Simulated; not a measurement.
# CH₄AlBr (built from SMILES [CH3][AlH][Br]): search for a transition state, part 2 of 3

Gaussian basis; PBE0-D4.

### 6 Relaxing after a step of 0.30 Å one way along the mode

Contents of downa/in.yaml:

```yaml
crystal:
  periodic: [false, false, false]
  atoms:
    - {symbol: Al, position_ang: [-1.178785, -0.620995, 0.329100]}
    - {symbol: Br, position_ang: [0.655565, -1.970564, -1.873619]}
    - {symbol: H, position_ang: [-0.449868, -1.996038, -1.140556]}
    - {symbol: C, position_ang: [0.072293, 0.907592, 0.610724]}
    - {symbol: H, position_ang: [1.061595, 0.607174, 0.972234]}
    - {symbol: H, position_ang: [-0.380515, 1.545951, 1.383121]}
    - {symbol: H, position_ang: [0.219913, 1.526879, -0.281004]}
basis:
  gaussian: {orbitals: def2-TZVP}
hamiltonian: {xc: pbe0, dispersion: d4}
relax: {f_tol: 0.005, max_steps: 200}
```

Log:

```text
Functional definition: PBE0
  name "PBE0"
  cite "Adamo & Barone, J. Chem. Phys. 110, 6158 (1999) doi:10.1063/1.478522"
  cite "Perdew, Burke & Ernzerhof, Phys. Rev. Lett. 77, 3865 (1996) doi:10.1103/PhysRevLett.77.3865"
  parent pbe
  parameter a = 0.25
  parameter kappa = 0.804
  parameter beta = 0.06672455060314922
  exchange = (1 - a)*pbe_x(kappa = kappa, mu = beta*pi^2/3) + a*exact_x
  correlation = pbe_c(beta = beta)
1048 factors; their error is unknown
mean field evaluation 1: about -77724.6933 eV, gradient 5.5e1 eV
mean field evaluation 2: about -77717.8479 eV, gradient 6.7e1 eV
mean field evaluation 4: about -77731.8322 eV, gradient 2.4e0 eV
mean field evaluation 8: about -77732.2989 eV, gradient 1.3e-1 eV
mean field evaluation 16: about -77732.2990 eV, gradient 2.9e-5 eV
mean field -77732.29896771 eV, -2856.6092982186 hartree, gradient 2.9e-5 eV, S^2 0.000000; 0 other end points of the search recorded, 0 dependent functions left out
the calculation of the forces begins
reference -77732.29899597 eV, -2856.6092992572 hartree; 29, 29 occupied and 111, 111 virtual orbitals, 1048 factors
relax step   1: F+E_penalty+E_count = -77732.42051648 eV  Δ(F+E_penalty+E_count) = +0.000e0 eV  max|allowed force component| = 3.577e0 eV/Å  Δτ_max = 0.0000 Å  (26 SCF iters, accepted)
these checks for a lower state are left out or cut short: starts, cluster_reference, orbital_swaps, neighbouring_geometries, increment
1048 factors; their error is unknown
mean field -77732.58983192 eV, -2856.6199872811 hartree, gradient 1.1e-5 eV, S^2 0.000000; 0 other end points of the search recorded, 0 dependent functions left out
the calculation of the forces begins
reference -77732.58986101 eV, -2856.6199883503 hartree; 29, 29 occupied and 111, 111 virtual orbitals, 1048 factors
relax step   2: F+E_penalty+E_count = -77732.70950261 eV  Δ(F+E_penalty+E_count) = -2.890e-1 eV  max|allowed force component| = 5.845e-1 eV/Å  Δτ_max = 0.1982 Å  (30 SCF iters, accepted)
these checks for a lower state are left out or cut short: starts, cluster_reference, orbital_swaps, neighbouring_geometries, increment
1048 factors; their error is unknown
mean field -77732.60223997 eV, -2856.6204432686 hartree, gradient 2.1e-5 eV, S^2 0.000000; 0 other end points of the search recorded, 0 dependent functions left out
the calculation of the forces begins
reference -77732.60226893 eV, -2856.6204443331 hartree; 29, 29 occupied and 111, 111 virtual orbitals, 1048 factors
relax step   3: F+E_penalty+E_count = -77732.72233552 eV  Δ(F+E_penalty+E_count) = -1.283e-2 eV  max|allowed force component| = 1.088e-1 eV/Å  Δτ_max = 0.0463 Å  (31 SCF iters, accepted)
these checks for a lower state are left out or cut short: starts, cluster_reference, orbital_swaps, neighbouring_geometries, increment
1048 factors; their error is unknown
mean field evaluation 32: about -77732.1610 eV, gradient 1.5e-2 eV
mean field -77732.60790596 eV, -2856.6206514901 hartree, gradient 2.3e-5 eV, S^2 0.000000; 0 other end points of the search recorded, 0 dependent functions left out
the calculation of the forces begins
reference -77732.60793499 eV, -2856.6206525570 hartree; 29, 29 occupied and 111, 111 virtual orbitals, 1048 factors
relax step   4: F+E_penalty+E_count = -77732.72719103 eV  Δ(F+E_penalty+E_count) = -4.856e-3 eV  max|allowed force component| = 8.076e-2 eV/Å  Δτ_max = 0.0481 Å  (31 SCF iters, accepted)
these checks for a lower state are left out or cut short: starts, cluster_reference, orbital_swaps, neighbouring_geometries, increment
1048 factors; their error is unknown
mean field -77732.62064276 eV, -2856.6211195588 hartree, gradient 1.5e-5 eV, S^2 0.000000; 0 other end points of the search recorded, 0 dependent functions left out
the calculation of the forces begins
reference -77732.62067172 eV, -2856.6211206231 hartree; 29, 29 occupied and 111, 111 virtual orbitals, 1048 factors
relax step   5: F+E_penalty+E_count = -77732.73881074 eV  Δ(F+E_penalty+E_count) = -1.162e-2 eV  max|allowed force component| = 1.469e-1 eV/Å  Δτ_max = 0.1051 Å  (30 SCF iters, accepted)
these checks for a lower state are left out or cut short: starts, cluster_reference, orbital_swaps, neighbouring_geometries, increment
1048 factors; their error is unknown
mean field -77732.62866430 eV, -2856.6214143448 hartree, gradient 1.1e-5 eV, S^2 0.000000; 0 other end points of the search recorded, 0 dependent functions left out
the calculation of the forces begins
reference -77732.62869277 eV, -2856.6214153911 hartree; 29, 29 occupied and 111, 111 virtual orbitals, 1048 factors
relax step   6: F+E_penalty+E_count = -77732.74462679 eV  Δ(F+E_penalty+E_count) = -5.816e-3 eV  max|allowed force component| = 1.688e-1 eV/Å  Δτ_max = 0.1587 Å  (29 SCF iters, accepted)
these checks for a lower state are left out or cut short: starts, cluster_reference, orbital_swaps, neighbouring_geometries, increment
1048 factors; their error is unknown
mean field -77732.63334659 eV, -2856.6215864159 hartree, gradient 1.7e-5 eV, S^2 0.000000; 0 other end points of the search recorded, 0 dependent functions left out
the calculation of the forces begins
reference -77732.63337506 eV, -2856.6215874620 hartree; 29, 29 occupied and 111, 111 virtual orbitals, 1048 factors
relax step   7: F+E_penalty+E_count = -77732.74839950 eV  Δ(F+E_penalty+E_count) = -3.773e-3 eV  max|allowed force component| = 6.628e-2 eV/Å  Δτ_max = 0.0718 Å  (29 SCF iters, accepted)
these checks for a lower state are left out or cut short: starts, cluster_reference, orbital_swaps, neighbouring_geometries, increment
1048 factors; their error is unknown
mean field evaluation 64: about -77732.6379 eV, gradient 2.0e-5 eV
mean field -77732.63791987 eV, -2856.6217544807 hartree, gradient 2.0e-5 eV, S^2 0.000000; 0 other end points of the search recorded, 0 dependent functions left out
the calculation of the forces begins
reference -77732.63794839 eV, -2856.6217555288 hartree; 29, 29 occupied and 111, 111 virtual orbitals, 1048 factors
relax step   8: F+E_penalty+E_count = -77732.75127818 eV  Δ(F+E_penalty+E_count) = -2.879e-3 eV  max|allowed force component| = 2.476e-2 eV/Å  Δτ_max = 0.1135 Å  (30 SCF iters, accepted)
these checks for a lower state are left out or cut short: starts, cluster_reference, orbital_swaps, neighbouring_geometries, increment
1048 factors; their error is unknown
mean field -77732.64395881 eV, -2856.6219764077 hartree, gradient 1.1e-5 eV, S^2 0.000000; 0 other end points of the search recorded, 0 dependent functions left out
the calculation of the forces begins
reference -77732.64398771 eV, -2856.6219774699 hartree; 29, 29 occupied and 111, 111 virtual orbitals, 1048 factors
relax step   9: F+E_penalty+E_count = -77732.75417761 eV  Δ(F+E_penalty+E_count) = -2.899e-3 eV  max|allowed force component| = 1.764e-1 eV/Å  Δτ_max = 0.1940 Å  (29 SCF iters, accepted)
these checks for a lower state are left out or cut short: starts, cluster_reference, orbital_swaps, neighbouring_geometries, increment
1048 factors; their error is unknown
mean field -77732.64960951 eV, -2856.6221840670 hartree, gradient 1.1e-5 eV, S^2 0.000000; 0 other end points of the search recorded, 0 dependent functions left out
the calculation of the forces begins
reference -77732.64963886 eV, -2856.6221851458 hartree; 29, 29 occupied and 111, 111 virtual orbitals, 1048 factors
relax step  10: F+E_penalty+E_count = -77732.75733753 eV  Δ(F+E_penalty+E_count) = -3.160e-3 eV  max|allowed force component| = 2.505e-1 eV/Å  Δτ_max = 0.1944 Å  (28 SCF iters, accepted)
these checks for a lower state are left out or cut short: starts, cluster_reference, orbital_swaps, neighbouring_geometries, increment
1048 factors; their error is unknown
mean field -77732.66184118 eV, -2856.6226335727 hartree, gradient 2.5e-5 eV, S^2 0.000000; 0 other end points of the search recorded, 0 dependent functions left out
the calculation of the forces begins
reference -77732.66187114 eV, -2856.6226346739 hartree; 29, 29 occupied and 111, 111 virtual orbitals, 1048 factors
relax step  11: F+E_penalty+E_count = -77732.76736071 eV  Δ(F+E_penalty+E_count) = -1.002e-2 eV  max|allowed force component| = 1.477e-1 eV/Å  Δτ_max = 0.2000 Å  (28 SCF iters, accepted)
these checks for a lower state are left out or cut short: starts, cluster_reference, orbital_swaps, neighbouring_geometries, increment
1048 factors; their error is unknown
mean field -77732.67242998 eV, -2856.6230227041 hartree, gradient 6.1e-6 eV, S^2 0.000000; 0 other end points of the search recorded, 0 dependent functions left out
the calculation of the forces begins
reference -77732.67245985 eV, -2856.6230238015 hartree; 29, 29 occupied and 111, 111 virtual orbitals, 1048 factors
relax step  12: F+E_penalty+E_count = -77732.77623176 eV  Δ(F+E_penalty+E_count) = -8.871e-3 eV  max|allowed force component| = 4.201e-2 eV/Å  Δτ_max = 0.2000 Å  (29 SCF iters, accepted)
these checks for a lower state are left out or cut short: starts, cluster_reference, orbital_swaps, neighbouring_geometries, increment
1048 factors; their error is unknown
mean field evaluation 96: about -77732.6778 eV, gradient 4.7e-1 eV
mean field -77732.67833862 eV, -2856.6232398427 hartree, gradient 6.7e-6 eV, S^2 0.000000; 0 other end points of the search recorded, 0 dependent functions left out
the calculation of the forces begins
reference -77732.67836833 eV, -2856.6232409343 hartree; 29, 29 occupied and 111, 111 virtual orbitals, 1048 factors
relax step  13: F+E_penalty+E_count = -77732.78059914 eV  Δ(F+E_penalty+E_count) = -4.367e-3 eV  max|allowed force component| = 1.982e-1 eV/Å  Δτ_max = 0.1963 Å  (29 SCF iters, accepted)
these checks for a lower state are left out or cut short: starts, cluster_reference, orbital_swaps, neighbouring_geometries, increment
1048 factors; their error is unknown
mean field -77732.67449187 eV, -2856.6230984770 hartree, gradient 1.3e-5 eV, S^2 0.000000; 0 other end points of the search recorded, 0 dependent functions left out
the calculation of the forces begins
reference -77732.67452150 eV, -2856.6230995657 hartree; 29, 29 occupied and 111, 111 virtual orbitals, 1048 factors
relax step  14: F+E_penalty+E_count = -77732.77856259 eV  Δ(F+E_penalty+E_count) = +2.037e-3 eV  max|allowed force component| = 2.021e-1 eV/Å  Δτ_max = 0.1228 Å  (31 SCF iters, rejected (line search))
these checks for a lower state are left out or cut short: starts, cluster_reference, orbital_swaps, neighbouring_geometries, increment
1048 factors; their error is unknown
mean field -77732.68149249 eV, -2856.6233557450 hartree, gradient 2.3e-5 eV, S^2 0.000000; 0 other end points of the search recorded, 0 dependent functions left out
the calculation of the forces begins
reference -77732.68152213 eV, -2856.6233568342 hartree; 29, 29 occupied and 111, 111 virtual orbitals, 1048 factors
relax step  15: F+E_penalty+E_count = -77732.78420691 eV  Δ(F+E_penalty+E_count) = -3.608e-3 eV  max|allowed force component| = 1.094e-1 eV/Å  Δτ_max = 0.0598 Å  (30 SCF iters, accepted)
these checks for a lower state are left out or cut short: starts, cluster_reference, orbital_swaps, neighbouring_geometries, increment
1048 factors; their error is unknown
mean field -77732.68747186 eV, -2856.6235754829 hartree, gradient 1.1e-5 eV, S^2 0.000000; 0 other end points of the search recorded, 0 dependent functions left out
the calculation of the forces begins
reference -77732.68750174 eV, -2856.6235765809 hartree; 29, 29 occupied and 111, 111 virtual orbitals, 1048 factors
relax step  16: F+E_penalty+E_count = -77732.78946685 eV  Δ(F+E_penalty+E_count) = -5.260e-3 eV  max|allowed force component| = 5.734e-2 eV/Å  Δτ_max = 0.1000 Å  (31 SCF iters, accepted)
these checks for a lower state are left out or cut short: starts, cluster_reference, orbital_swaps, neighbouring_geometries, increment
1048 factors; their error is unknown
mean field evaluation 128: about -77732.6918 eV, gradient 2.0e-5 eV
mean field -77732.69177183 eV, -2856.6237335039 hartree, gradient 2.0e-5 eV, S^2 0.000000; 0 other end points of the search recorded, 0 dependent functions left out
the calculation of the forces begins
reference -77732.69180169 eV, -2856.6237346012 hartree; 29, 29 occupied and 111, 111 virtual orbitals, 1048 factors
relax step  17: F+E_penalty+E_count = -77732.79222166 eV  Δ(F+E_penalty+E_count) = -2.755e-3 eV  max|allowed force component| = 1.265e-1 eV/Å  Δτ_max = 0.1463 Å  (29 SCF iters, accepted)
these checks for a lower state are left out or cut short: starts, cluster_reference, orbital_swaps, neighbouring_geometries, increment
1048 factors; their error is unknown
mean field -77732.69174800 eV, -2856.6237326280 hartree, gradient 2.1e-5 eV, S^2 0.000000; 0 other end points of the search recorded, 0 dependent functions left out
the calculation of the forces begins
reference -77732.69177799 eV, -2856.6237337301 hartree; 29, 29 occupied and 111, 111 virtual orbitals, 1048 factors
relax step  18: F+E_penalty+E_count = -77732.79102940 eV  Δ(F+E_penalty+E_count) = +1.192e-3 eV  max|allowed force component| = 2.175e-1 eV/Å  Δτ_max = 0.1648 Å  (28 SCF iters, rejected (line search))
these checks for a lower state are left out or cut short: starts, cluster_reference, orbital_swaps, neighbouring_geometries, increment
1048 factors; their error is unknown
mean field -77732.69363922 eV, -2856.6238021293 hartree, gradient 1.1e-5 eV, S^2 0.000000; 0 other end points of the search recorded, 0 dependent functions left out
the calculation of the forces begins
reference -77732.69366891 eV, -2856.6238032203 hartree; 29, 29 occupied and 111, 111 virtual orbitals, 1048 factors
relax step  19: F+E_penalty+E_count = -77732.79495628 eV  Δ(F+E_penalty+E_count) = -2.735e-3 eV  max|allowed force component| = 6.491e-2 eV/Å  Δτ_max = 0.0824 Å  (30 SCF iters, accepted)
these checks for a lower state are left out or cut short: starts, cluster_reference, orbital_swaps, neighbouring_geometries, increment
1048 factors; their error is unknown
mean field -77732.69526120 eV, -2856.6238617357 hartree, gradient 2.2e-5 eV, S^2 0.000000; 0 other end points of the search recorded, 0 dependent functions left out
the calculation of the forces begins
reference -77732.69529091 eV, -2856.6238628275 hartree; 29, 29 occupied and 111, 111 virtual orbitals, 1048 factors
relax step  20: F+E_penalty+E_count = -77732.79621342 eV  Δ(F+E_penalty+E_count) = -1.257e-3 eV  max|allowed force component| = 4.612e-3 eV/Å  Δτ_max = 0.0573 Å  (29 SCF iters, accepted)
these checks for a lower state are left out or cut short: starts, cluster_reference, orbital_swaps, neighbouring_geometries, increment
1048 factors; their error is unknown
mean field -77732.69577196 eV, -2856.6238805061 hartree, gradient 1.7e-5 eV, S^2 0.000000; 0 other end points of the search recorded, 0 dependent functions left out
the calculation of the forces begins
reference -77732.69580190 eV, -2856.6238816061 hartree; 29, 29 occupied and 111, 111 virtual orbitals, 1048 factors
relax step  21: F+E_penalty+E_count = -77732.79608902 eV  Δ(F+E_penalty+E_count) = +1.244e-4 eV  max|allowed force component| = 1.227e-1 eV/Å  Δτ_max = 0.1241 Å  (29 SCF iters, rejected (line search))
these checks for a lower state are left out or cut short: starts, cluster_reference, orbital_swaps, neighbouring_geometries, increment
1048 factors; their error is unknown
mean field evaluation 160: about -77732.6959 eV, gradient 1.5e-4 eV
mean field -77732.69592792 eV, -2856.6238862372 hartree, gradient 2.2e-5 eV, S^2 0.000000; 0 other end points of the search recorded, 0 dependent functions left out
the calculation of the forces begins
reference -77732.69595770 eV, -2856.6238873316 hartree; 29, 29 occupied and 111, 111 virtual orbitals, 1048 factors
relax step  22: F+E_penalty+E_count = -77732.79676714 eV  Δ(F+E_penalty+E_count) = -5.537e-4 eV  max|allowed force component| = 1.907e-2 eV/Å  Δτ_max = 0.0605 Å  (29 SCF iters, accepted)
these checks for a lower state are left out or cut short: starts, cluster_reference, orbital_swaps, neighbouring_geometries, increment
1048 factors; their error is unknown
mean field -77732.69623454 eV, -2856.6238975053 hartree, gradient 2.1e-5 eV, S^2 0.000000; 0 other end points of the search recorded, 0 dependent functions left out
the calculation of the forces begins
reference -77732.69626443 eV, -2856.6238986037 hartree; 29, 29 occupied and 111, 111 virtual orbitals, 1048 factors
relax step  23: F+E_penalty+E_count = -77732.79686129 eV  Δ(F+E_penalty+E_count) = -9.416e-5 eV  max|allowed force component| = 5.804e-2 eV/Å  Δτ_max = 0.0466 Å  (29 SCF iters, accepted)
these checks for a lower state are left out or cut short: starts, cluster_reference, orbital_swaps, neighbouring_geometries, increment
1048 factors; their error is unknown
mean field -77732.69623905 eV, -2856.6238976712 hartree, gradient 1.8e-5 eV, S^2 0.000000; 0 other end points of the search recorded, 0 dependent functions left out
the calculation of the forces begins
reference -77732.69626892 eV, -2856.6238987690 hartree; 29, 29 occupied and 111, 111 virtual orbitals, 1048 factors
relax step  24: F+E_penalty+E_count = -77732.79702524 eV  Δ(F+E_penalty+E_count) = -1.639e-4 eV  max|allowed force component| = 3.064e-2 eV/Å  Δτ_max = 0.0135 Å  (32 SCF iters, accepted)
these checks for a lower state are left out or cut short: starts, cluster_reference, orbital_swaps, neighbouring_geometries, increment
1048 factors; their error is unknown
mean field -77732.69640805 eV, -2856.6239038820 hartree, gradient 1.8e-5 eV, S^2 0.000000; 0 other end points of the search recorded, 0 dependent functions left out
the calculation of the forces begins
reference -77732.69643792 eV, -2856.6239049796 hartree; 29, 29 occupied and 111, 111 virtual orbitals, 1048 factors
relax step  25: F+E_penalty+E_count = -77732.79715610 eV  Δ(F+E_penalty+E_count) = -1.309e-4 eV  max|allowed force component| = 3.068e-3 eV/Å  Δτ_max = 0.0098 Å  (31 SCF iters, accepted)
these checks for a lower state are left out or cut short: starts, cluster_reference, orbital_swaps, neighbouring_geometries, increment
1048 factors; their error is unknown
mean field -77732.69644962 eV, -2856.6239054094 hartree, gradient 1.8e-5 eV, S^2 0.000000; 0 other end points of the search recorded, 0 dependent functions left out
the calculation of the forces begins
reference -77732.69647948 eV, -2856.6239065068 hartree; 29, 29 occupied and 111, 111 virtual orbitals, 1048 factors
relax step  26: F+E_penalty+E_count = -77732.79717743 eV  Δ(F+E_penalty+E_count) = -2.133e-5 eV  max|allowed force component| = 3.278e-3 eV/Å  Δτ_max = 0.0150 Å  (32 SCF iters, accepted)
these checks for a lower state are left out or cut short: starts, cluster_reference, orbital_swaps, neighbouring_geometries, increment
1048 factors; their error is unknown
mean field evaluation 192: about -77732.2501 eV, gradient 5.8e-1 eV
mean field -77732.69642680 eV, -2856.6239045709 hartree, gradient 1.8e-5 eV, S^2 0.000000; 0 other end points of the search recorded, 0 dependent functions left out
the calculation of the forces begins
reference -77732.69645665 eV, -2856.6239056679 hartree; 29, 29 occupied and 111, 111 virtual orbitals, 1048 factors
relax step  27: F+E_penalty+E_count = -77732.79718122 eV  Δ(F+E_penalty+E_count) = -3.786e-6 eV  max|allowed force component| = 1.778e-3 eV/Å  Δτ_max = 0.0091 Å  (32 SCF iters, accepted)
1048 factors; their error is unknown
mean field -77732.69642680 eV, -2856.6239045709 hartree, gradient 1.8e-5 eV, S^2 0.000000; 1 other end points of the search recorded, 0 dependent functions left out
the calculation of the forces begins
reference -77732.69645665 eV, -2856.6239056679 hartree; 29, 29 occupied and 111, 111 virtual orbitals, 1048 factors
Total energy: -77732.79721107 eV, -2856.6276083244 hartree
Atom 0 at    -0.015256    -0.318003    -0.221295 Å, force     0.000409     0.001778     0.001143 eV/Å
Atom 1 at    -0.170042    -3.544074    -2.463503 Å, force     0.000122    -0.000949    -0.000705 eV/Å
Atom 2 at    -0.111869    -2.342449    -1.628545 Å, force    -0.000303     0.000454     0.000392 eV/Å
Atom 3 at     0.062457     1.302478     0.905418 Å, force    -0.000961     0.000170     0.000751 eV/Å
Atom 4 at     0.946699     1.301059     1.555053 Å, force    -0.000475    -0.000429    -0.000479 eV/Å
Atom 5 at    -0.818162     1.385701     1.554714 Å, force     0.001364    -0.000264    -0.001118 eV/Å
Atom 6 at     0.106372     2.215286     0.298158 Å, force    -0.000156    -0.000760     0.000015 eV/Å
Dipole moment:     0.029333     0.611470     0.425009 e Å
```

Run time: 50 s. Hardware: 2 threads, shared host; peak memory 0.35 GiB.

The steps of the relaxation: (the energy doesn't fall at every step)

| step | energy from step 1 (eV) | largest force component (eV/Å) |
| --- | --- | --- |
| 1 | 0.0000 | 3.5770 |
| 2 | -0.2890 | 0.5845 |
| 3 | -0.3018 | 0.1088 |
| 4 | -0.3067 | 0.0808 |
| 5 | -0.3183 | 0.1469 |
| 6 | -0.3241 | 0.1688 |
| 7 | -0.3279 | 0.0663 |
| 8 | -0.3308 | 0.0248 |
| 9 | -0.3337 | 0.1764 |
| 10 | -0.3368 | 0.2505 |
| 11 | -0.3468 | 0.1477 |
| 12 | -0.3557 | 0.0420 |
| 13 | -0.3601 | 0.1982 |
| 14 | -0.3580 | 0.2021 |
| 15 | -0.3637 | 0.1094 |
| 16 | -0.3690 | 0.0573 |
| 17 | -0.3717 | 0.1265 |
| 18 | -0.3705 | 0.2175 |
| 19 | -0.3744 | 0.0649 |
| 20 | -0.3757 | 0.0046 |
| 21 | -0.3756 | 0.1227 |
| 22 | -0.3763 | 0.0191 |
| 23 | -0.3763 | 0.0580 |
| 24 | -0.3765 | 0.0306 |
| 25 | -0.3766 | 0.0031 |
| 26 | -0.3767 | 0.0033 |
| 27 | -0.3767 | 0.0018 |

Close pairs (by a distance rule), those that changed most:

| bond | before (Å) | after (Å) | change (Å) |
| --- | --- | --- | --- |
| Br2–H3 | 1.327 | 1.464 | +0.138 |
| Al1–C4 | 1.995 | 1.975 | -0.020 |
| C4–H6 | 1.100 | 1.097 | -0.002 |
| C4–H5 | 1.095 | 1.097 | +0.002 |
| C4–H7 | 1.096 | 1.097 | +0.002 |

(Part 2 of 3 ends here.)
